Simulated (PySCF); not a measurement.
**M06-L/def2-TZVPP (core potential) run of RbCl (SMILES [Cl][Rb])**

Aim: the vertical ionisation energy of RbCl at M06-L/def2-TZVPP (core potential), from 2 runs. 

Program for the calculation: PySCF 2.14.0.

7 further runs of the same task are left out: 2 that didn't finish, 5 set aside as unsound or not needed. Runs told in other sessions of the task aren't counted.

## 1. The system as given

RbCl has 2 atoms, charge 0, and is taken as a singlet. As SMILES, `[Cl][Rb]`. Geometry: a GFN2-xTB relaxation, a rough one for these elements and not checked as a minimum.

Bond lengths: Cl1–Rb2 2.715 Å.

## 2. The energy at M06-L/def2-TZVPP (core potential)

The input, job.py:

```python
# RbCl
from pyscf import gto, dft

mol = gto.Mole()
mol.atom = [
    ('Cl', (0.000000, 0.000000, 0.000000)),
    ('Rb', (0.000000, 0.000000, 2.714820)),
]
mol.basis = 'def2-tzvpp'
mol.verbose = 3
mol.ecp = {'Rb': 'def2-svp'}
mol.charge = 0
mol.max_memory = 1860
mol.build()

calc0 = dft.RKS(mol, xc='m06-l')
calc0.grids.level = 5
calc0.conv_tol = 1e-10
calc0.kernel()
if not calc0.converged:
    calc0 = calc0.newton().run(calc0.mo_coeff, calc0.mo_occ)

e_final = calc0.e_tot
print('E(%s) = %.9f' % ('M06-L', e_final))
```

Launch:

```
OMP_NUM_THREADS=1 python job.py
```

Log:

```text
converged SCF energy = -484.38296442018
E(M06-L) = -484.382964420
```

Run time: 11 s. Hardware: 1 thread of Arm Neoverse V1, shared host; peak memory 0.42 GiB.

## 3. The doublet cation at the same level

The input, run.py:

```python
from pyscf import gto, dft

mol = gto.Mole()
mol.atom = '''
Cl     0.000000     0.000000     0.000000
Rb     0.000000     0.000000     2.714820
'''
mol.ecp = {'Rb': 'def2-svp'}
mol.verbose = 4
mol.spin = 1
mol.max_memory = 1860
mol.basis = 'def2-tzvpp'
mol.charge = 1
mol.build()

mf = dft.UKS(mol)
mf.xc = 'm06-l'
mf.grids.level = 5
mf.conv_tol = 1e-10
mf.kernel()
if not mf.converged:
    mf = mf.newton().run(mf.mo_coeff, mf.mo_occ)

e_tot = mf.e_tot
print('E(%s) = %.9f' % ('M06-L', e_tot))
```

Launch:

```
OMP_NUM_THREADS=1 python run.py
```

Log:

```text
PySCF version 2.14.0

[INPUT] num. atoms = 2
[INPUT] num. electrons = 25
[INPUT] charge = 1
[INPUT] spin (= nelec alpha-beta = 2S) = 1
[INPUT] symmetry False subgroup None
[INPUT] Mole.unit = angstrom
[INPUT] Symbol           X                Y                Z      unit          X                Y                Z       unit  Magmom
[INPUT]  1 Cl     0.000000000000   0.000000000000   0.000000000000 AA    0.000000000000   0.000000000000   0.000000000000 Bohr   0.0
[INPUT]  2 Rb     0.000000000000   0.000000000000   2.714820000000 AA    0.000000000000   0.000000000000   5.130266277492 Bohr   0.0

nuclear repulsion = 29.8230134118505
number of shells = 28
number of NR pGTOs = 113
number of NR cGTOs = 82
basis = def2-tzvpp
ecp = {'Rb': 'def2-svp'}

******** <class 'pyscf.dft.uks.UKS'> ********
method = UKS
initial guess = minao
damping factor = 0
level_shift factor = 0
DIIS = <class 'pyscf.scf.diis.CDIIS'>
diis_start_cycle = 1
diis_space = 8
diis_damp = 0
SCF conv_tol = 1e-10
SCF conv_tol_grad = None
SCF max_cycles = 50
direct_scf = True
direct_scf_tol = 1e-13
number electrons alpha = 13  beta = 12
XC library pyscf.dft.libxc version 7.0.0
    S. Lehtola, C. Steigemann, M. J.T. Oliveira, and M. A.L. Marques.,  SoftwareX 7, 1–5 (2018)
XC functionals = m06-l
    Y. Zhao and D. G. Truhlar.,  Theor. Chem. Acc. 120, 215 (2008)
radial grids:
    Treutler-Ahlrichs [JCP 102, 346 (1995); DOI:10.1063/1.469408] (M4) radial grids

becke partition: Becke, JCP 88, 2547 (1988); DOI:10.1063/1.454033
pruning grids: <function nwchem_prune>
grids dens level: 5
symmetrized grids: False
atomic radii adjust function: <function treutler_atomic_radii_adjust>
small_rho_cutoff = 0
Set gradient conv threshold to 1e-05
tot grids = 90376
init E= -481.60568058805
[... the frontier-level lines of each cycle are left out ...]



cycle= 1 E= -484.03706993477  delta_E= -2.43  |g|= 0.217  |ddm|= 1.67
cycle= 2 E= -484.056410348579  delta_E= -0.0193  |g|= 0.112  |ddm|= 0.513
cycle= 3 E= -484.062253493984  delta_E= -0.00584  |g|= 0.0348  |ddm|= 0.14
cycle= 4 E= -484.062733931593  delta_E= -0.00048  |g|= 0.00589  |ddm|= 0.0228
cycle= 5 E= -484.062749601855  delta_E= -1.57e-05  |g|= 0.000959  |ddm|= 0.00782
cycle= 6 E= -484.062749934096  delta_E= -3.32e-07  |g|= 0.000355  |ddm|= 0.0013
cycle= 7 E= -484.062749975127  delta_E= -4.1e-08  |g|= 3.1e-05  |ddm|= 0.000333
cycle= 8 E= -484.062749976873  delta_E= -1.75e-09  |g|= 2.21e-05  |ddm|= 0.000109
cycle= 9 E= -484.062749978652  delta_E= -1.78e-09  |g|= 2.21e-05  |ddm|= 0.00012
cycle= 10 E= -484.062749979305  delta_E= -6.53e-10  |g|= 2.21e-05  |ddm|= 4.41e-05
cycle= 11 E= -484.062749959413  delta_E= 1.99e-08  |g|= 2.08e-05  |ddm|= 0.00138
cycle= 12 E= -484.062749823829  delta_E= 1.36e-07  |g|= 6.88e-05  |ddm|= 0.0151
cycle= 13 E= -484.062749820897  delta_E= 2.93e-09  |g|= 8.14e-05  |ddm|= 0.000583
cycle= 14 E= -484.062749815003  delta_E= 5.89e-09  |g|= 7.35e-05  |ddm|= 0.00256
cycle= 15 E= -484.062749815408  delta_E= -4.04e-10  |g|= 1.45e-05  |ddm|= 0.00198
cycle= 16 E= -484.06274981543  delta_E= -2.27e-11  |g|= 4e-06  |ddm|= 0.000419
Extra cycle  E= -484.062749815436  delta_E= -5.68e-12  |g|= 5.71e-07  |ddm|= 2.76e-06
converged SCF energy = -484.062749815436  <S^2> = 0.75439702  2S+1 = 2.0043922
E(M06-L) = -484.062749815
```

It took 30 s on 1 thread of Arm Neoverse V1, shared host; peak memory 0.43 GiB.

## 4. Summary of results

At M06-L/def2-TZVPP (core potential):

| quantity | value |
| --- | --- |
| singlet RbCl: total energy | -484.38296 Eh |
| singlet RbCl: dipole moment | 10.40 D |
| singlet RbCl: HOMO energy | -4.87 eV |
| singlet RbCl: LUMO energy | -1.37 eV |
| singlet RbCl: HOMO–LUMO gap | 3.50 eV |
| doublet cation: total energy | -484.06275 Eh |
| doublet cation: HOMO energy (highest over α and β) | -13.31 eV |
| doublet cation: LUMO energy (lowest over α and β) | -12.46 eV |
| doublet cation: ⟨S²⟩ | 0.754 |
| vertical ionisation energy (to the doublet cation) | 8.713 eV |

**Reading.** Removing an electron at fixed nuclei costs 8.71 eV (201 kcal/mol). −ε(HOMO) before ionisation, 4.87 eV, is 3.85 eV below this ionisation energy.
